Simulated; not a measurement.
**CH7MoN3O: a spread of methods and bases**

How do the results and run time of CH7MoN3O respond when the settings are drawn wide?

The runs use an electronic-structure code, Gaussian basis; the settings change from run to run.

## (1) The geometry

The structure was relaxed beforehand with PBE0-D4 in a triple-zeta def2 set. Mo takes a core potential in def2 sets; no spin-orbit term is included.

SMILES `C[N]=[Mo]([NH2])([NH2])=[O]`, 13 atoms, charge 0, spin multiplicity 1.

Atoms are counted from 1 here; the program's logs count them from 0.

Bond lengths: C1–N2 1.420 Å, C1–H7 1.096 Å, C1–H8 1.096 Å, C1–H9 1.096 Å, N2–Mo3 1.732 Å, Mo3–N4 1.944 Å, Mo3–N5 1.944 Å, Mo3–O6 1.690 Å, N4–H10 1.009 Å, N4–H11 1.007 Å, N5–H12 1.007 Å, N5–H13 1.009 Å. Angles: N2–C1–H7 110.0°, N2–C1–H8 110.0°, N2–C1–H9 112.3°, H7–C1–H8 107.4°, H7–C1–H9 108.6°, H8–C1–H9 108.6°, C1–N2–Mo3 151.0°, N2–Mo3–N4 105.6°, N2–Mo3–N5 105.6°, N2–Mo3–O6 113.4°, N4–Mo3–N5 112.6°, N4–Mo3–O6 109.8°, N5–Mo3–O6 109.7°, Mo3–N4–H10 122.9°, Mo3–N4–H11 125.2°, H10–N4–H11 111.5°, Mo3–N5–H12 125.2°, Mo3–N5–H13 122.8° and more.

Coordinates:

```xyz
13
CH7MoN3O
C    -1.2286   -1.6347   -1.1256
N    -0.3163   -0.7659   -0.4695
Mo    0.0339    0.7032    0.3789
N     0.7371    0.1553    2.1066
N     1.3538    1.6321   -0.7052
O    -1.3197    1.6901    0.6002
H    -1.2454   -2.6081   -0.6229
H    -0.9061   -1.8047   -2.1589
H    -2.2475   -1.2323   -1.1402
H     0.7295    0.7568    2.9162
H     1.0430   -0.7749    2.3402
H     1.8774    1.2217   -1.4607
H     1.5095    2.6268   -0.6443
```

## (2) revPBE0/def2-TZVP

Options: the search for lower states set to off.

The input, in.yaml:

```yaml
crystal:
  periodic: [false, false, false]
  atoms:
    - {symbol: C, position_ang: [-1.228623, -1.634715, -1.125634]}
    - {symbol: N, position_ang: [-0.316265, -0.765917, -0.469513]}
    - {symbol: Mo, position_ang: [0.033892, 0.703188, 0.378856]}
    - {symbol: N, position_ang: [0.737089, 0.155275, 2.106626]}
    - {symbol: N, position_ang: [1.353780, 1.632070, -0.705196]}
    - {symbol: O, position_ang: [-1.319744, 1.690081, 0.600188]}
    - {symbol: H, position_ang: [-1.245380, -2.608136, -0.622948]}
    - {symbol: H, position_ang: [-0.906084, -1.804723, -2.158875]}
    - {symbol: H, position_ang: [-2.247538, -1.232307, -1.140172]}
    - {symbol: H, position_ang: [0.729523, 0.756831, 2.916232]}
    - {symbol: H, position_ang: [1.042969, -0.774909, 2.340229]}
    - {symbol: H, position_ang: [1.877386, 1.221670, -1.460691]}
    - {symbol: H, position_ang: [1.509497, 2.626792, -0.644302]}
basis:
  gaussian: {orbitals: def2-TZVP}
hamiltonian: {xc: {name: revPBE0}}
scf: {lower_state_search: off}
```

On the command line:

```
> dft run in.yaml --threads 4 --pin off --events-out ev --progress --plain --max-ram 11315MiB
```

Output:

```text
Functional definition: revPBE0
  name "revPBE0"
  cite "Zhang & Yang, Phys. Rev. Lett. 80, 890 (1998) doi:10.1103/PhysRevLett.80.890"
  cite "Adamo & Barone, J. Chem. Phys. 110, 6158 (1999) doi:10.1063/1.478522"
  cite "Perdew, Burke & Ernzerhof, Phys. Rev. Lett. 77, 3865 (1996) doi:10.1103/PhysRevLett.77.3865"
  parameter a = 0.25
  parameter kappa = 1.245
  parameter beta = 0.06672455060314922
  exchange = (1 - a)*pbe_x(kappa = kappa, mu = beta*pi^2/3) + a*exact_x
  correlation = pbe_c(beta = beta)
these checks for a lower state are left out or cut short: stability, starts, cluster_reference, orbital_swaps, neighbouring_geometries, increment
1482 factors; their error is unknown
mean field evaluation 1: about -9502.3336 eV, gradient 1.2e2 eV
mean field evaluation 2: about -9363.7434 eV, gradient 3.0e2 eV
mean field evaluation 4: about -9525.2855 eV, gradient 3.0e1 eV
mean field evaluation 8: about -9526.9380 eV, gradient 4.9e-1 eV
mean field evaluation 16: about -9527.0178 eV, gradient 1.4e-3 eV
mean field -9527.01781369 eV, -350.1114470087 hartree, gradient 1.7e-6 eV, S^2 0.000000; 0 other end points of the search recorded, 0 dependent functions left out
reference -9527.01788550 eV, -350.1114496475 hartree; 28, 28 occupied and 209, 209 virtual orbitals, 1482 factors
Total energy: -9527.01788550 eV, -350.1114496475 hartree
Checks for a lower state left out: stability, starts, cluster_reference, orbital_swaps, neighbouring_geometries, increment
```

It took 2.3 s on 4 threads of Arm Neoverse V1, shared host; peak memory 0.46 GiB.

## (3) B3LYP5/STO-3G

Options: multiplicity 3, restricted open-shell orbitals.

in.yaml, as its differences from that of step 2:

```diff
@@ -17,4 +17,4 @@
 basis:
-  gaussian: {orbitals: def2-TZVP}
-hamiltonian: {xc: {name: revPBE0}}
-scf: {lower_state_search: off}
+  gaussian: {orbitals: STO-3G}
+magnetization: {spin_polarized: false, initial_magnetization: 2}
+hamiltonian: {xc: {name: B3LYP5}}
```

Same command.

Output, shortened:

```text
Functional definition: B3LYP5
  name "B3LYP5"
  cite "Stephens, Devlin, Chabalowski & Frisch, J. Phys. Chem. 98, 11623 (1994) doi:10.1021/j100096a001"
  cite "Becke, Phys. Rev. A 38, 3098 (1988) doi:10.1103/PhysRevA.38.3098"
  cite "Lee, Yang & Parr, Phys. Rev. B 37, 785 (1988) doi:10.1103/PhysRevB.37.785"
  cite "Vosko, Wilk & Nusair, Can. J. Phys. 58, 1200 (1980) doi:10.1139/p80-159"
[...]
784 factors; integrals over basis functions are off by at most 3.5e-4 eV
[...]
mean field -114711.72767380 eV, -4215.5782376105 hartree, gradient 2.4e-6 eV, S^2 2.000000; 9 other end points of the search recorded, 0 dependent functions left out
reference -114711.72791423 eV, -4215.5782464459 hartree; 43, 41 occupied and 16, 18 virtual orbitals, 784 factors
Total energy: -114711.72791423 eV, -4215.5782464459 hartree
```

Run time: 10 s. Hardware: 4 threads of Arm Neoverse V1, shared host; peak memory 0.27 GiB.

## (4) B3LYP5/def2-mTZVP

This run has charge +1, multiplicity 2, relativity set to scalar, the search for lower states set to light.

in.yaml, as its differences from that of step 3:

```diff
@@ -17,4 +17,7 @@
 basis:
-  gaussian: {orbitals: STO-3G}
-magnetization: {spin_polarized: false, initial_magnetization: 2}
-hamiltonian: {xc: {name: B3LYP5}}
+  gaussian: {orbitals: def2-mTZVP}
+total_charge: 1
+magnetization: {spin_polarized: true, initial_magnetization: 1}
+hamiltonian: {xc: {name: B3LYP5}, pseudopotentials: {relativity: scalar}}
+scf: {lower_state_search: light}
+output: {forces: true}
```

The command is unchanged.

Output, shortened:

```text
Functional definition: B3LYP5
  name "B3LYP5"
  cite "Stephens, Devlin, Chabalowski & Frisch, J. Phys. Chem. 98, 11623 (1994) doi:10.1021/j100096a001"
  cite "Becke, Phys. Rev. A 38, 3098 (1988) doi:10.1103/PhysRevA.38.3098"
  cite "Lee, Yang & Parr, Phys. Rev. B 37, 785 (1988) doi:10.1103/PhysRevB.37.785"
  cite "Vosko, Wilk & Nusair, Can. J. Phys. 58, 1200 (1980) doi:10.1139/p80-159"
[...]
1483 factors; integrals over basis functions are off by at most 1.0e-3 eV
[...]
mean field -9520.03650002 eV, -349.8548884631 hartree, gradient 2.5e-5 eV, S^2 0.792795; 5 other end points of the search recorded, 0 dependent functions left out
[...]
reference -9520.03681875 eV, -349.8549001764 hartree; 28, 27 occupied and 126, 127 virtual orbitals, 1483 factors
Total energy: -9520.03681875 eV, -349.8549001764 hartree
Relativity: scalar
[...]
Atom 3 at     0.737089     0.155275     2.106626 Å, force     0.285419    -0.322507     0.675670 eV/Å
Atom 4 at     1.353780     1.632070    -0.705196 Å, force     0.544228     0.299791    -0.505735 eV/Å
Atom 5 at    -1.319744     1.690081     0.600188 Å, force    -0.645228     0.537204     0.140748 eV/Å
Atom 6 at    -1.245380    -2.608136    -0.622948 Å, force     0.102468     0.033564    -0.002146 eV/Å
Atom 7 at    -0.906084    -1.804723    -2.158875 Å, force     0.088348     0.000246     0.062105 eV/Å
Atom 8 at    -2.247538    -1.232307    -1.140172 Å, force     0.088642     0.007048     0.023336 eV/Å
Atom 9 at     0.729523     0.756831     2.916232 Å, force    -0.051353     0.212649     0.530024 eV/Å
Atom 10 at     1.042969    -0.774909     2.340229 Å, force     0.393051    -0.434486     0.191457 eV/Å
Atom 11 at     1.877386     1.221670    -1.460691 Å, force     0.503862    -0.170439    -0.312219 eV/Å
Atom 12 at     1.509497     2.626792    -0.644302 Å, force     0.090863     0.552969    -0.119271 eV/Å
Dipole moment:     0.791402    -0.239509     0.047421 e Å
```

Run time: 13 s. Hardware: 4 threads of Arm Neoverse V1, shared host; peak memory 0.57 GiB.

Largest force 0.951 eV/Å, ⟨S²⟩ 0.793.

## (5) PBE/def2-mTZVP

Options: coordinates scaled by 1.05, a point charge of -1.00 e beside it, D3(BJ) with three-body dispersion, the search for lower states set to off.

The input, in.yaml:

```yaml
crystal:
  periodic: [false, false, false]
  atoms:
    - {symbol: C, position_ang: [-1.290054, -1.716451, -1.181916]}
    - {symbol: N, position_ang: [-0.332078, -0.804213, -0.492988]}
    - {symbol: Mo, position_ang: [0.035587, 0.738347, 0.397799]}
    - {symbol: N, position_ang: [0.773943, 0.163039, 2.211957]}
    - {symbol: N, position_ang: [1.421468, 1.713674, -0.740456]}
    - {symbol: O, position_ang: [-1.385731, 1.774585, 0.630197]}
    - {symbol: H, position_ang: [-1.307649, -2.738543, -0.654096]}
    - {symbol: H, position_ang: [-0.951388, -1.894959, -2.266819]}
    - {symbol: H, position_ang: [-2.359915, -1.293922, -1.197181]}
    - {symbol: H, position_ang: [0.765999, 0.794673, 3.062044]}
    - {symbol: H, position_ang: [1.095117, -0.813655, 2.457240]}
    - {symbol: H, position_ang: [1.971255, 1.282754, -1.533725]}
    - {symbol: H, position_ang: [1.584972, 2.758132, -0.676518]}
basis:
  gaussian: {orbitals: def2-mTZVP, point_charges: [{charge: -1.00, position_ang: [4.592, 0.290, -0.784]}]}
hamiltonian: {xc: {name: PBE}, dispersion: d3bjatm}
scf: {lower_state_search: off}
```

Launched as before.

Output, shortened:

```text
Functional definition: PBE
  name "PBE"
  cite "Perdew, Burke & Ernzerhof, Phys. Rev. Lett. 77, 3865 (1996) doi:10.1103/PhysRevLett.77.3865"
  parent pbe
[...]
1353 factors; their error is unknown
[...]
mean field -9521.83698982 eV, -349.9210552431 hartree, gradient 5.2e-6 eV, S^2 0.000000; 0 other end points of the search recorded, 0 dependent functions left out
reference -9521.83707199 eV, -349.9210582628 hartree; 28, 28 occupied and 126, 126 virtual orbitals, 1353 factors
Total energy: -9522.13556489 eV, -349.9320276742 hartree
Checks for a lower state left out: stability, starts, cluster_reference, orbital_swaps, neighbouring_geometries, increment
```

Run time: 1.2 s. Hardware: 4 threads of Arm Neoverse V1, shared host.

## (6) wB97M-V/def2-mTZVPP

The input, in.yaml:

```yaml
crystal:
  periodic: [false, false, false]
  atoms:
    - {symbol: C, position_ang: [-1.228623, -1.634715, -1.125634]}
    - {symbol: N, position_ang: [-0.316265, -0.765917, -0.469513]}
    - {symbol: Mo, position_ang: [0.033892, 0.703188, 0.378856]}
    - {symbol: N, position_ang: [0.737089, 0.155275, 2.106626]}
    - {symbol: N, position_ang: [1.353780, 1.632070, -0.705196]}
    - {symbol: O, position_ang: [-1.319744, 1.690081, 0.600188]}
    - {symbol: H, position_ang: [-1.245380, -2.608136, -0.622948]}
    - {symbol: H, position_ang: [-0.906084, -1.804723, -2.158875]}
    - {symbol: H, position_ang: [-2.247538, -1.232307, -1.140172]}
    - {symbol: H, position_ang: [0.729523, 0.756831, 2.916232]}
    - {symbol: H, position_ang: [1.042969, -0.774909, 2.340229]}
    - {symbol: H, position_ang: [1.877386, 1.221670, -1.460691]}
    - {symbol: H, position_ang: [1.509497, 2.626792, -0.644302]}
basis:
  gaussian: {orbitals: def2-mTZVPP}
hamiltonian: {xc: {name: wB97M-V}}
output: {forces: true}
```

The command is unchanged.

Output, shortened:

```text
Functional definition: wB97M-V
  name "wB97M-V"
  cite "Mardirossian & Head-Gordon, J. Chem. Phys. 144, 214110 (2016) doi:10.1063/1.4952647"
  cite "Becke, J. Chem. Phys. 107, 8554 (1997) doi:10.1063/1.475007"
  cite "Vydrov & Van Voorhis, J. Chem. Phys. 133, 244103 (2010) doi:10.1063/1.3521275"
  # Of w^i u^j: cxij and so on, Table III.
[...]
  gx(w, u) = 1 - cx + cx01*u + cx10*w
  gss(w, u) = css00 + css04*u^4 + css10*w + css20*w^2 + css43*w^4*u^3
  gos(w, u) = cos00 + cos10*w + (cos20 + cos21*u)*w^2 + (cos60 + cos61*u)*w^6
[...]
      + integral(e_c_pw_mod_opposite_spin*gos(b97_w_opposite, b97_u_opposite)) + vv10(b, c)
1525 factors; their error is unknown
434 factors; integrals over basis functions are off by at most 1.0e-5 eV
[...]
Atom 3 at     0.737089     0.155275     2.106626 Å, force     0.169596    -0.087928     0.376948 eV/Å
Atom 4 at     1.353780     1.632070    -0.705196 Å, force     0.296598     0.219513    -0.204475 eV/Å
Atom 5 at    -1.319744     1.690081     0.600188 Å, force    -0.611658     0.422171     0.087580 eV/Å
Atom 6 at    -1.245380    -2.608136    -0.622948 Å, force     0.013069     0.071256    -0.019231 eV/Å
Atom 7 at    -0.906084    -1.804723    -2.158875 Å, force    -0.006732     0.024470     0.070609 eV/Å
Atom 8 at    -2.247538    -1.232307    -1.140172 Å, force     0.055745    -0.004612     0.009924 eV/Å
Atom 9 at     0.729523     0.756831     2.916232 Å, force    -0.011171     0.007479     0.033699 eV/Å
Atom 10 at     1.042969    -0.774909     2.340229 Å, force     0.001177    -0.032007     0.009804 eV/Å
Atom 11 at     1.877386     1.221670    -1.460691 Å, force     0.009506    -0.011671    -0.030187 eV/Å
Atom 12 at     1.509497     2.626792    -0.644302 Å, force    -0.000332     0.032288    -0.014963 eV/Å
Dipole moment:     0.377246    -0.313940    -0.081995 e Å
```

Wall time 13 s (4 threads of Arm Neoverse V1, shared host); peak memory 0.71 GiB.

Largest force 0.748 eV/Å, dipole 2.39 D.

## (7) B3LYP/x2c-TZVPPall


The input, in.yaml:

```yaml
crystal:
  periodic: [false, false, false]
  atoms:
    - {symbol: C, position_ang: [-1.568253, -1.734319, -0.951391]}
    - {symbol: N, position_ang: [-0.477305, -0.791743, -0.335046]}
    - {symbol: Mo, position_ang: [0.351442, 0.941588, 0.674226]}
    - {symbol: N, position_ang: [0.563529, 0.135640, 1.953079]}
    - {symbol: N, position_ang: [1.038330, 1.796260, -0.807525]}
    - {symbol: O, position_ang: [-1.353545, 1.732324, 0.711354]}
    - {symbol: H, position_ang: [-1.348288, -2.513795, -0.656191]}
    - {symbol: H, position_ang: [-1.152008, -1.420800, -2.494794]}
    - {symbol: H, position_ang: [-2.140892, -1.357043, -1.125649]}
    - {symbol: H, position_ang: [0.433559, 0.410619, 3.021106]}
    - {symbol: H, position_ang: [1.031478, -0.822989, 2.120667]}
    - {symbol: H, position_ang: [1.699811, 1.159854, -1.290861]}
    - {symbol: H, position_ang: [1.454708, 2.657523, -0.654628]}
basis:
  gaussian: {orbitals: x2c-TZVPPall}
magnetization: {spin_polarized: true, initial_magnetization: 0}
hamiltonian: {xc: {name: B3LYP}, dispersion: d3bjatm}
output: {forces: true}
```

Launched as before.

Output, shortened:

```text
Functional definition: B3LYP
  name "B3LYP"
  cite "Stephens, Devlin, Chabalowski & Frisch, J. Phys. Chem. 98, 11623 (1994) doi:10.1021/j100096a001"
  cite "Becke, Phys. Rev. A 38, 3098 (1988) doi:10.1103/PhysRevA.38.3098"
  cite "Lee, Yang & Parr, Phys. Rev. B 37, 785 (1988) doi:10.1103/PhysRevB.37.785"
  cite "Vosko, Wilk & Nusair, Can. J. Phys. 58, 1200 (1980) doi:10.1139/p80-159"
[...]
1818 factors; their error is unknown
[...]
mean field -117827.00865199 eV, -4330.0627019458 hartree, gradient 2.6e-5 eV, S^2 0.852179; 11 other end points of the search recorded, 0 dependent functions left out
[...]
reference -117827.00900753 eV, -4330.0627150116 hartree; 42, 42 occupied and 290, 290 virtual orbitals, 1818 factors
Total energy: -117827.59450683 eV, -4330.0842317140 hartree
Relativity: scalar
[...]
Atom 3 at     0.563529     0.135640     1.953079 Å, force     6.270106   -13.965129    24.547143 eV/Å
Atom 4 at     1.038330     1.796260    -0.807525 Å, force     4.006828    -0.390985    -3.847732 eV/Å
Atom 5 at    -1.353545     1.732324     0.711354 Å, force     4.647337    -0.962230     1.194740 eV/Å
Atom 6 at    -1.348288    -2.513795    -0.656191 Å, force     2.757809   -13.696644     4.420232 eV/Å
Atom 7 at    -1.152008    -1.420800    -2.494794 Å, force    -0.504879    -1.302330     3.051563 eV/Å
Atom 8 at    -2.140892    -1.357043    -1.125649 Å, force   -36.958385    22.417215    -9.446983 eV/Å
Atom 9 at     0.433559     0.410619     3.021106 Å, force     0.030443    -0.005227    -1.716483 eV/Å
Atom 10 at     1.031478    -0.822989     2.120667 Å, force    -0.643645     1.091220    -0.528434 eV/Å
Atom 11 at     1.699811     1.159854    -1.290861 Å, force    -0.305547     0.986000    -0.316232 eV/Å
Atom 12 at     1.454708     2.657523    -0.654628 Å, force     1.186132     2.373846    -0.450841 eV/Å
Dipole moment:     0.923827    -0.504305     0.586469 e Å
```

Run time: 99 s. Hardware: 4 threads of Arm Neoverse V1, shared host; peak memory 1.9 GiB.

Largest force 44.246 eV/Å, dipole 5.79 D, ⟨S²⟩ 0.852. The spin excess of 0.85 shows a contaminated determinant.

## (8) r2SCAN50/def2-TZVPD

Set apart from the defaults: a point charge of -1.00 e beside it, D4 dispersion.

The input, in.yaml:

```yaml
crystal:
  periodic: [false, false, false]
  atoms:
    - {symbol: C, position_ang: [-1.228623, -1.634715, -1.125634]}
    - {symbol: N, position_ang: [-0.316265, -0.765917, -0.469513]}
    - {symbol: Mo, position_ang: [0.033892, 0.703188, 0.378856]}
    - {symbol: N, position_ang: [0.737089, 0.155275, 2.106626]}
    - {symbol: N, position_ang: [1.353780, 1.632070, -0.705196]}
    - {symbol: O, position_ang: [-1.319744, 1.690081, 0.600188]}
    - {symbol: H, position_ang: [-1.245380, -2.608136, -0.622948]}
    - {symbol: H, position_ang: [-0.906084, -1.804723, -2.158875]}
    - {symbol: H, position_ang: [-2.247538, -1.232307, -1.140172]}
    - {symbol: H, position_ang: [0.729523, 0.756831, 2.916232]}
    - {symbol: H, position_ang: [1.042969, -0.774909, 2.340229]}
    - {symbol: H, position_ang: [1.877386, 1.221670, -1.460691]}
    - {symbol: H, position_ang: [1.509497, 2.626792, -0.644302]}
basis:
  gaussian: {orbitals: def2-TZVPD, point_charges: [{charge: -1.00, position_ang: [6.280, -0.520, -0.400]}]}
hamiltonian: {xc: {name: r2SCAN50}, dispersion: d4}
```

The command is unchanged.

Output, shortened:

```text
Functional definition: r2SCAN50
  name "r2SCAN50"
  cite "Bursch, Neugebauer, Ehlert & Grimme, J. Chem. Phys. 156, 134105 (2022) doi:10.1063/5.0086040"
  cite "Furness, Kaplan, Ning, Perdew & Sun, J. Phys. Chem. Lett. 11, 8208 (2020) doi:10.1021/acs.jpclett.0c02405"
  cite "Furness, Kaplan, Ning, Perdew & Sun, J. Phys. Chem. Lett. 11, 9248 (2020) doi:10.1021/acs.jpclett.0c03077"
  parent r2scan
[...]
1801 factors; their error is unknown
[...]
mean field -9521.59212666 eV, -349.9120566877 hartree, gradient 6.7e-5 eV, S^2 0.000000; 0 other end points of the search recorded, 0 dependent functions left out
reference -9521.59214114 eV, -349.9120572200 hartree; 28, 28 occupied and 263, 263 virtual orbitals, 1801 factors
Total energy: -9521.70207195 eV, -349.9160971027 hartree
```

Wall time 8 s (4 threads of Arm Neoverse V1, shared host); peak memory 0.74 GiB.

## (9) B3LYP5/STO-3G

This run has charge -1, multiplicity 2, the search for lower states set to off.

in.yaml, as its differences from that of step 8:

```diff
@@ -17,3 +17,7 @@
 basis:
-  gaussian: {orbitals: def2-TZVPD, point_charges: [{charge: -1.00, position_ang: [6.280, -0.520, -0.400]}]}
-hamiltonian: {xc: {name: r2SCAN50}, dispersion: d4}
+  gaussian: {orbitals: STO-3G}
+total_charge: -1
+magnetization: {spin_polarized: true, initial_magnetization: 1}
+hamiltonian: {xc: {name: B3LYP5}}
+scf: {lower_state_search: off}
+output: {forces: true}
```

Same command.

Output, shortened:

```text
Functional definition: B3LYP5
  name "B3LYP5"
  cite "Stephens, Devlin, Chabalowski & Frisch, J. Phys. Chem. 98, 11623 (1994) doi:10.1021/j100096a001"
  cite "Becke, Phys. Rev. A 38, 3098 (1988) doi:10.1103/PhysRevA.38.3098"
  cite "Lee, Yang & Parr, Phys. Rev. B 37, 785 (1988) doi:10.1103/PhysRevB.37.785"
  cite "Vosko, Wilk & Nusair, Can. J. Phys. 58, 1200 (1980) doi:10.1139/p80-159"
[...]
784 factors; integrals over basis functions are off by at most 3.5e-4 eV
[...]
mean field -114710.26491132 eV, -4215.5244820810 hartree, gradient 2.7e-6 eV, S^2 0.752381; 0 other end points of the search recorded, 0 dependent functions left out
[...]
reference -114710.26513856 eV, -4215.5244904318 hartree; 43, 42 occupied and 16, 17 virtual orbitals, 784 factors
Total energy: -114710.26513856 eV, -4215.5244904318 hartree
[...]
Atom 5 at    -1.319744     1.690081     0.600188 Å, force    -0.421810     0.230097     0.631460 eV/Å
Atom 6 at    -1.245380    -2.608136    -0.622948 Å, force    -0.476281    -1.086546     0.130367 eV/Å
Atom 7 at    -0.906084    -1.804723    -2.158875 Å, force    -0.141497    -0.369289    -0.854631 eV/Å
Atom 8 at    -2.247538    -1.232307    -1.140172 Å, force    -1.070144    -0.171333    -0.300841 eV/Å
Atom 9 at     0.729523     0.756831     2.916232 Å, force     0.510246     0.746249     1.809823 eV/Å
Atom 10 at     1.042969    -0.774909     2.340229 Å, force     0.290564    -1.698875     0.911854 eV/Å
Atom 11 at     1.877386     1.221670    -1.460691 Å, force     1.223366    -0.336158    -1.347694 eV/Å
Atom 12 at     1.509497     2.626792    -0.644302 Å, force     0.460337     1.717985    -0.340707 eV/Å
Dipole moment:     0.156207     0.062723     0.046866 e Å
Checks for a lower state left out: stability, starts, cluster_reference, orbital_swaps, neighbouring_geometries, increment
```

It took 9 s on 4 threads of Arm Neoverse V1, shared host; peak memory 0.27 GiB.

Largest force 2.023 eV/Å, ⟨S²⟩ 0.752.

## (10) All runs side by side

```csv
level,charge,multiplicity,geometry,functions,energy (eV),time
revPBE0/def2-TZVP,0,1,relaxed,237,-9527.018,2.3 s
B3LYP5/STO-3G,0,3,relaxed,59,-114711.728,10 s
B3LYP5/def2-mTZVP,1,2,relaxed,154,-9520.037,13 s
PBE/def2-mTZVP,0,1,"scaled, point charge",154,-9522.136,1.2 s
wB97M-V/def2-mTZVPP,0,1,relaxed,183,-9523.685,13 s
B3LYP/x2c-TZVPPall,0,1,shaken,332,-117827.595,99 s
r2SCAN50/def2-TZVPD,0,1,"relaxed, point charge",291,-9521.702,8 s
B3LYP5/STO-3G,-1,2,relaxed,59,-114710.265,9 s
```

## (11) What came out

| quantity | value |
| --- | --- |
| runs | 8 |
| quickest | PBE/def2-mTZVP, 1.2 s |
| slowest | B3LYP/x2c-TZVPPall, 99 s |
| spread of total energies, same state and geometry | 3.3 eV |

In words: Run time spans a factor of 83, from PBE/def2-mTZVP to B3LYP/x2c-TZVPPall. The jobs differ in tasks and options as well as level. At the PBE0-D4/def2-TZVP geometry and in the same state, the sound runs without point charges leave forces up to 0.75 eV/Å (wB97M-V/def2-mTZVPP), against 44.2 eV/Å where the atoms were moved.
